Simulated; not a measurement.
The system is Fe4Si.

```xyz
5
Lattice="0.0000 2.0276 9.4663 1.5219 0.0000 9.4663 1.5219 2.0276 0.0000" Properties=species:S:1:pos:R:3 pbc="T T T"
Fe    1.5219    2.0276   11.2473
Fe    1.5219    2.0276    3.7481
Fe    1.5219    2.0276   15.1846
Fe    1.5219    2.0276    7.6854
Si    0.0000    0.0000    0.0000
```

The cell comes from a database or a generator and needn't be the stable form of this composition.

Base run:

| Quantity | Value |
| --- | --- |
| Program | unnamed code |
| Functional | PBEsol |
| Potentials or basis | built-in PAW |
| Cutoff | 420 eV (not typed: the program's choice for these potentials) |
| k mesh | 9 × 9 × 9 |
| Occupations | fermi-dirac, width 0.05 eV |
| Spin | collinear spin, ferromagnetic start |
| Starting moments | [3.75, 3.75, 3.75, 3.75, 0.0] μB |
| Fixed moment | 15 μB |

Its results: pressure 33.3 GPa; site moments Fe +3.25, +3.43; Si +0.36 μB; largest force 1.671 eV/Å.

The run is repeated on the same cell with these changes: fixed moment from 15 μB to 12 μB; moments at the start from [3.75, 3.75, 3.75, 3.75, 0.0] to [3.0, 3.0, 3.0, 3.0, 0.0]. What comes out?

Pressure 9.0 GPa; site moments Fe +2.70, +3.06; Si +0.08 μB; largest force 0.688 eV/Å.

Caveats: the total moment is fixed, so each spin has its own Fermi level; the PAW data sets come from PBE, with cores solved anew for the run's functional, which leaves a small shift of forces and pressure; the thresholds are loose for stress; the pressure on the cell as given is tens of GPa (some runs); forces of over 1 eV/Å show positions far from the minimum, so gaps and moduli don't describe the material at rest (some runs).

Of two timed runs behind this (PBEsol single point; inputs of 5 atoms), the shorter took 12 s of wall time and the longer 15 s, on 2 threads of Intel Xeon 6975P-C (Granite Rapids). Launch command: `dft run input.yaml --threads 2 --pin off --max-ram 5632MiB --backend cpu --events-out ev --progress --plain --runs-dir out`. The hosts were shared, so the times are rough. The program was a development build.
